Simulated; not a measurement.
# CH₉N₃Sn: reading failed and doubtful runs

Aim: try 3 inputs for CH₉N₃Sn as typed, read how each ends, and find what has to change.

The runs use an electronic-structure code, Gaussian basis; the settings change from run to run.

1 further run of the same task is left out (for a known fault of the program). Runs told in other sessions of the task aren't counted.

## Step 1: The relaxed structure

The geometry comes from an earlier relaxation with PBE0-D4 in a triple-zeta def2 set; it is a stationary point, not always the lowest conformer. Sn takes a core potential in def2 sets; no spin-orbit term is included.

SMILES `[CH3][Sn]([NH2])([NH2])[NH2]`, 14 atoms, charge 0, spin multiplicity 1.

Atoms are counted from 1 here; the program's logs count them from 0.

Bond lengths: C1–Sn2 2.132 Å, C1–H6 1.091 Å, C1–H7 1.090 Å, C1–H8 1.090 Å, Sn2–N3 2.018 Å, Sn2–N4 2.029 Å, Sn2–N5 2.029 Å, N3–H9 1.011 Å, N3–H10 1.011 Å, N4–H11 1.012 Å, N4–H12 1.011 Å, N5–H13 1.011 Å, N5–H14 1.012 Å. Angles: Sn2–C1–H6 110.2°, Sn2–C1–H7 109.7°, Sn2–C1–H8 109.7°, H6–C1–H7 108.9°, H6–C1–H8 108.9°, H7–C1–H8 109.4°, C1–Sn2–N3 120.6°, C1–Sn2–N4 107.7°, C1–Sn2–N5 107.7°, N3–Sn2–N4 100.8°, N3–Sn2–N5 100.8°, N4–Sn2–N5 120.0°, Sn2–N3–H9 114.4°, Sn2–N3–H10 114.4°, H9–N3–H10 108.5°, Sn2–N4–H11 113.7°, Sn2–N4–H12 115.2°, H11–N4–H12 108.0° and more.

## Step 2: Attempt 1

The input, in.yaml:

```yaml
crystal:
  periodic: [false, false, false]
  atoms:
    - {symbol: C, position_ang: [-2.971343, 2.306354, -0.053893]}
    - {symbol: Sn, position_ang: [0.236795, -0.129400, 0.054206]}
    - {symbol: N, position_ang: [3.149845, 0.601580, 2.403516]}
    - {symbol: N, position_ang: [-0.929326, -3.529591, 1.388680]}
    - {symbol: N, position_ang: [1.983588, 0.096196, -3.351506]}
    - {symbol: H, position_ang: [-4.316189, 1.650579, -1.472100]}
    - {symbol: H, position_ang: [-3.895506, 2.319541, 1.786632]}
    - {symbol: H, position_ang: [-2.375862, 4.218459, -0.534559]}
    - {symbol: H, position_ang: [2.700900, 0.546551, 4.259707]}
    - {symbol: H, position_ang: [4.059606, 2.243431, 2.047580]}
    - {symbol: H, position_ang: [0.445797, -4.857966, 1.415074]}
    - {symbol: H, position_ang: [-2.449594, -4.272833, 0.500440]}
    - {symbol: H, position_ang: [0.849735, -0.175306, -4.865832]}
    - {symbol: H, position_ang: [3.486988, -1.072774, -3.523327]}
basis:
  gaussian: {orbitals: def2-TZVP, nuclear_model: gaussian}
hamiltonian: {xc: {name: HSE06}}
```

Run with:

```bash
$ dft run in.yaml --threads 4 --pin off --events-out ev --progress --plain --max-ram 11315MiB
```

Log:

```text
Functional definition: HSE06
  name "HSE06"
  cite "Heyd, Scuseria & Ernzerhof, J. Chem. Phys. 118, 8207 (2003) doi:10.1063/1.1564060"
  cite "Krukau, Vydrov, Izmaylov & Scuseria, J. Chem. Phys. 125, 224106 (2006) doi:10.1063/1.2404663"
  cite "Heyd & Scuseria, J. Chem. Phys. 120, 7274 (2004) doi:10.1063/1.1668634"
  cite "Ernzerhof & Perdew, J. Chem. Phys. 109, 3313 (1998) doi:10.1063/1.476928"
  cite "Perdew, Burke & Ernzerhof, Phys. Rev. Lett. 77, 3865 (1996) doi:10.1103/PhysRevLett.77.3865"
  parent pbe
  parameter a = 0.25
  parameter omega = 0.11/bohr
  # The whole range is PBE's own exchange, as in plane waves. The composition of these papers is wPBEh.
  exchange = pbe_x - a*pbe_x_sr(omega) + a*exact_x_sr(omega)
  correlation = pbe_c
1502 factors; their error is unknown
129 factors; integrals over basis functions are off by at most 2.1e-6 eV
mean field evaluation 1: about -11383.0818 eV, gradient 1.3e2 eV
mean field evaluation 2: about -10687.4198 eV, gradient 2.7e2 eV
mean field evaluation 4: about -10917.1721 eV, gradient 1.8e2 eV
mean field evaluation 8: about -11433.6416 eV, gradient 6.2e0 eV
mean field evaluation 16: about -11422.5386 eV, gradient 4.5e1 eV
mean field evaluation 32: about -11429.5050 eV, gradient 1.5e1 eV
mean field evaluation 64: about -11433.7250 eV, gradient 2.8e-3 eV
mean field -11434.08364430 eV, -420.1948236277 hartree, gradient 1.8e-5 eV, S^2 0.000000; 4 other end points of the search recorded, 0 dependent functions left out
reference -11434.08373069 eV, -420.1948268025 hartree; 29, 29 occupied and 199, 199 virtual orbitals, 1502 factors
Total energy: -11434.08373069 eV, -420.1948268025 hartree
```

Wall time 13 s (4 threads of Intel Xeon Platinum 8488C, shared host); peak memory 0.66 GiB.

Diagnosis: It ended without an error, which proves nothing about the input. The coordinates are in bohr but typed as ångström. The shortest distance is 1.91 Å (N3–H9), against 1.01 Å in the relaxed molecule. Its energy is no property of the relaxed molecule. Fix: take the coordinates from the file in ångström.

## Step 3: Attempt 2

The input, in.yaml:

```yaml
crystal:
  periodic: [false, false, false]
  atoms:
    - {symbol: C, position_ang: [-1.572367, 1.220469, -0.028519]}
    - {symbol: Sn, position_ang: [0.125307, -0.068476, 0.028685]}
    - {symbol: N, position_ang: [1.666826, 0.318342, 1.271885]}
    - {symbol: N, position_ang: [-0.491778, -1.867779, 0.734858]}
    - {symbol: N, position_ang: [1.049669, 0.050905, -1.773540]}
    - {symbol: H, position_ang: [-2.284028, 0.873449, -0.779001]}
    - {symbol: H, position_ang: [-2.061412, 1.227448, 0.945445]}
    - {symbol: H, position_ang: [-1.257252, 2.232311, -0.282877]}
    - {symbol: H, position_ang: [1.429254, 0.289222, 2.254139]}
    - {symbol: H, position_ang: [2.148250, 1.187172, 1.083532]}
    - {symbol: H, position_ang: [0.235906, -2.570724, 0.748825]}
    - {symbol: H, position_ang: [-1.296269, -2.261085, 0.264821]}
    - {symbol: H, position_ang: [0.449660, -0.092768, -2.574887]}
    - {symbol: H, position_ang: [1.845234, -0.567687, -1.864464]}
basis:
  gaussian: {orbitals: x2c-TZVPPall, nuclear_model: gaussian}
hamiltonian: {xc: {name: HF}}
correlation: {active_space: {window: {electrons: 6, orbitals: 2}}}
```

Same command.

Log:

```text
Functional definition: HF
  name "HF"
  cite "Fock, Z. Phys. 61, 126 (1930) doi:10.1007/BF01340294"
  parent pbe
  exchange = exact_x
  correlation = 0
2026 factors; integrals over basis functions are off by at most 1.1e-3 eV
mean field evaluation 1: about -173613.3033 eV, gradient 5.9e1 eV
mean field evaluation 2: about -173613.4331 eV, gradient 5.9e1 eV
mean field evaluation 4: about -173620.2699 eV, gradient 4.1e0 eV
mean field evaluation 8: about -173620.3397 eV, gradient 2.5e-1 eV
mean field -173620.34004410 eV, -6380.4298125276 hartree, gradient 6.3e-6 eV, S^2 0.000000; 0 other end points of the search recorded, 0 dependent functions left out
reference -173620.34004410 eV, -6380.4298125276 hartree; 43, 43 occupied and 267, 267 virtual orbitals, 2026 factors
Error: 6 electrons in 2 orbitals form no window around the highest filled level of the reference
```

Wall time 5.5 s (4 threads of Intel Xeon Platinum 8488C, shared host); peak memory 1.1 GiB.

What is wrong: The run stopped with an error. The active space doesn't fit the electrons. Cure: choose a window whose electrons and orbitals fit the reference.

## Step 4: Attempt 3

The input, in.yaml:

```yaml
crystal:
  periodic: [false, false, false]
  atoms:
    - {symbol: C, position_ang: [-1.572367, 1.220469, -0.028519]}
    - {symbol: Sn, position_ang: [0.125307, -0.068476, 0.028685]}
    - {symbol: N, position_ang: [1.666826, 0.318342, 1.271885]}
    - {symbol: N, position_ang: [-0.491778, -1.867779, 0.734858]}
    - {symbol: N, position_ang: [1.049669, 0.050905, -1.773540]}
    - {symbol: H, position_ang: [-2.284028, 0.873449, -0.779001]}
    - {symbol: H, position_ang: [-2.061412, 1.227448, 0.945445]}
    - {symbol: H, position_ang: [-1.257252, 2.232311, -0.282877]}
    - {symbol: H, position_ang: [1.429254, 0.289222, 2.254139]}
    - {symbol: H, position_ang: [2.148250, 1.187172, 1.083532]}
    - {symbol: H, position_ang: [0.235906, -2.570724, 0.748825]}
    - {symbol: H, position_ang: [-1.296269, -2.261085, 0.264821]}
    - {symbol: H, position_ang: [0.449660, -0.092768, -2.574887]}
    - {symbol: H, position_ang: [1.845234, -0.567687, -1.864464]}
basis:
  gaussian: {orbitals: def2-TZVPP}
magnetization: {spin_polarized: true, initial_magnetization: 6}
hamiltonian: {xc: {name: RPBE}}
output: {forces: true}
```

Launched as before.

Log:

```text
Functional definition: RPBE
  name "RPBE"
  cite "Hammer, Hansen & Nørskov, Phys. Rev. B 59, 7413 (1999) doi:10.1103/PhysRevB.59.7413"
  cite "Perdew, Burke & Ernzerhof, Phys. Rev. Lett. 77, 3865 (1996) doi:10.1103/PhysRevLett.77.3865"
  parameter kappa = 0.804
  parameter beta = 0.06672455060314922
  exchange = rpbe_x(kappa = kappa, mu = beta*pi^2/3)
  correlation = pbe_c(beta = beta)
1564 factors; their error is unknown
mean field evaluation 1: about -11453.6562 eV, gradient 6.7e1 eV
mean field evaluation 2: about -11377.4976 eV, gradient 1.1e2 eV
mean field evaluation 4: about -11472.6676 eV, gradient 1.2e1 eV
mean field evaluation 8: about -11473.9710 eV, gradient 1.0e0 eV
mean field evaluation 16: about -11473.9507 eV, gradient 5.4e-3 eV
mean field evaluation 32: about -11471.5315 eV, gradient 1.6e1 eV
mean field evaluation 64: about -11473.9369 eV, gradient 1.1e0 eV
mean field evaluation 96: about -11472.8067 eV, gradient 2.6e0 eV
mean field -11473.95072726 eV, -421.6599119035 hartree, gradient 9.6e-6 eV, S^2 12.008045; 8 other end points of the search recorded, 0 dependent functions left out
the calculation of the forces begins
reference -11473.95079686 eV, -421.6599144613 hartree; 32, 26 occupied and 268, 274 virtual orbitals, 1564 factors
Total energy: -11473.95079686 eV, -421.6599144613 hartree
Atom 0 at    -1.572367     1.220469    -0.028519 Å, force    -1.692186     1.374924     0.008308 eV/Å
Atom 1 at     0.125307    -0.068476     0.028685 Å, force    -2.598853     2.814848     0.557384 eV/Å
Atom 2 at     1.666826     0.318342     1.271885 Å, force     1.973930     0.296205     1.436513 eV/Å
Atom 3 at    -0.491778    -1.867779     0.734858 Å, force    -0.762401    -2.300633     0.868038 eV/Å
Atom 4 at     1.049669     0.050905    -1.773540 Å, force     1.168726     0.116722    -2.281614 eV/Å
Atom 5 at    -2.284028     0.873449    -0.779001 Å, force    -0.087371    -0.292924    -0.297901 eV/Å
Atom 6 at    -2.061412     1.227448     0.945445 Å, force     0.044649    -0.065442     0.256721 eV/Å
Atom 7 at    -1.257252     2.232311    -0.282877 Å, force     0.213416     0.152260    -0.011286 eV/Å
Atom 8 at     1.429254     0.289222     2.254139 Å, force     0.059721    -0.312052     1.578919 eV/Å
Atom 9 at     2.148250     1.187172     1.083532 Å, force     1.174833     1.076728    -0.233807 eV/Å
Atom 10 at     0.235906    -2.570724     0.748825 Å, force     1.226001    -1.700598     0.811401 eV/Å
Atom 11 at    -1.296269    -2.261085     0.264821 Å, force    -1.915530    -0.896484    -0.223993 eV/Å
Atom 12 at     0.449660    -0.092768    -2.574887 Å, force    -0.890181     0.374689    -1.897548 eV/Å
Atom 13 at     1.845234    -0.567687    -1.864464 Å, force     2.085246    -0.638244    -0.571134 eV/Å
Dipole moment:     0.093108    -0.119436    -0.033534 e Å
```

Wall time 16 s (4 threads of Intel Xeon Platinum 8488C, shared host); peak memory 0.74 GiB.

What is wrong: It ended without an error, which proves nothing about the input. The spin is set far too high for this molecule. It asks for 6 unpaired electrons; the ground state has 0. Its energy belongs to an excited spin state, not the ground state. Fix: set initial_magnetization back to that of the ground state.

## Step 5: Summary

```csv
attempt,level,ended,cause,time
1,HSE06/def2-TZVP,converged,the coordinates are in bohr but typed as ångström,13 s
2,HF/x2c-TZVPPall,stopped by an error,the active space doesn't fit the electrons,5.5 s
3,RPBE/def2-TZVPP,converged,the spin is set far too high for this molecule,16 s
```

In words: 2 converged, 1 stopped by an error. The dangerous case is the input that converges on a wrong geometry, charge, spin, basis or grid: often only a look at the input shows it.
